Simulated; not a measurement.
# GaBGeH+ (triplet): inputs that go wrong

1 input is run for GaBGeH+ (triplet) as typed; the log has to tell whether the result can be used and what must change.

Program: an electronic-structure code, Gaussian basis. Level of theory: the settings change from run to run. These are calculated values, not measurements.

30 further runs of the same task are left out: 1 for a known fault of the program, 17 that didn't finish, 12 set aside as unsound or not needed. Runs told in other sessions of the task aren't counted.

## 1. The system

The geometry is a PBE0/def2-TZVP stationary point (not a proven minimum) of the parent state, kept for this charge and spin. No spin-orbit coupling is included. The filled d shell of Ge, Ga may be among the frozen orbitals whatever the setting's name suggests.

4 atoms, charge 1, spin multiplicity 3.

Atoms are counted from 1 here; the program's logs count them from 0.

Bond lengths: B1–Ge2 1.905 Å, B1–Ga3 2.267 Å, B1–H4 1.191 Å, Ge2–Ga3 2.453 Å. Angles: Ge2–B1–Ga3 71.4°, Ge2–B1–H4 173.7°, Ga3–B1–H4 114.9°, B1–Ge2–Ga3 61.2°, B1–Ga3–Ge2 47.4°.

Coordinates:

| atom | x (Å) | y (Å) | z (Å) |
| --- | --- | --- | --- |
| B1 | 0.00000 | 1.52722 | 0.29958 |
| Ge2 | 0.00000 | -0.16238 | 1.17933 |
| Ga3 | 0.00000 | -0.10578 | -1.27324 |
| H4 | 0.00000 | 2.63825 | -0.13051 |

## 2. Try 1

The input, in.yaml:

```yaml
crystal:
  periodic: [false, false, false]
  atoms:
    - {symbol: B, position_ang: [0.000000, 1.527222, 0.299579]}
    - {symbol: Ge, position_ang: [0.000000, -0.162376, 1.179334]}
    - {symbol: Ga, position_ang: [0.000000, -0.105776, -1.273239]}
    - {symbol: H, position_ang: [0.000000, 2.638250, -0.130505]}
basis:
  gaussian: {orbitals: 6-31G}
total_charge: 1
magnetization: {spin_polarized: false, initial_magnetization: 2}
correlation: {active_space: {window: {electrons: 4, orbitals: 4}, states: [{multiplicity: 3, weights: [1, 1, 1, 1, 1, 1, 1, 1, 1, 1, 1, 1, 1, 1, 1, 1, 1, 1, 1, 1, 1, 1, 1, 1, 1, 1, 1, 1, 1, 1]}]}}
scf: {lower_state_search: off}
```

On the command line:

```bash
$ dft run in.yaml --threads 1 --pin off --events-out ev --progress --plain --max-ram 2393MiB
```

The program printed:

```text
Functional definition: HF
  name "HF"
  cite "Fock, Z. Phys. 61, 126 (1930) doi:10.1007/BF01340294"
  parent pbe
  exchange = exact_x
  correlation = 0
these checks for a lower state are left out or cut short: stability, starts, cluster_reference, orbital_swaps, neighbouring_geometries, increment
1155 factors; integrals over basis functions are off by at most 1.3e-7 eV
mean field evaluation 1: about -109466.4820 eV, gradient 1.5e1 eV
mean field evaluation 2: about -109466.5249 eV, gradient 1.5e1 eV
mean field evaluation 4: about -109467.8282 eV, gradient 1.9e0 eV
mean field evaluation 8: about -109467.8914 eV, gradient 4.6e-1 eV
mean field evaluation 16: about -109467.9071 eV, gradient 3.0e-6 eV
mean field -109467.90705545 eV, -4022.8713842752 hartree, gradient 3.0e-6 eV, S^2 2.000000; 0 other end points of the search recorded, 0 dependent functions left out
reference -109467.90705545 eV, -4022.8713842752 hartree; 35, 33 occupied and 34, 36 virtual orbitals, 1155 factors
Error: 30 states are sought, and the space of determinants holds 15 states of this symmetry and spin
```

Run time: 2.1 s. Hardware: 1 thread of Intel Xeon at 2.60GHz, shared host.

**Diagnosis.** The run stopped with an error. The list of states asked for (weights, spin or count) can't be met. To mend it, mend what the message names.

## 3. Summary

| try | level | ended | cause | time |
| --- | --- | --- | --- | --- |
| 1 | CASSCF(4,4)/6-31G | stopped by an error | the list of states asked for (weights, spin or count) can't be met | 2.1 s |

1 stopped by an error.
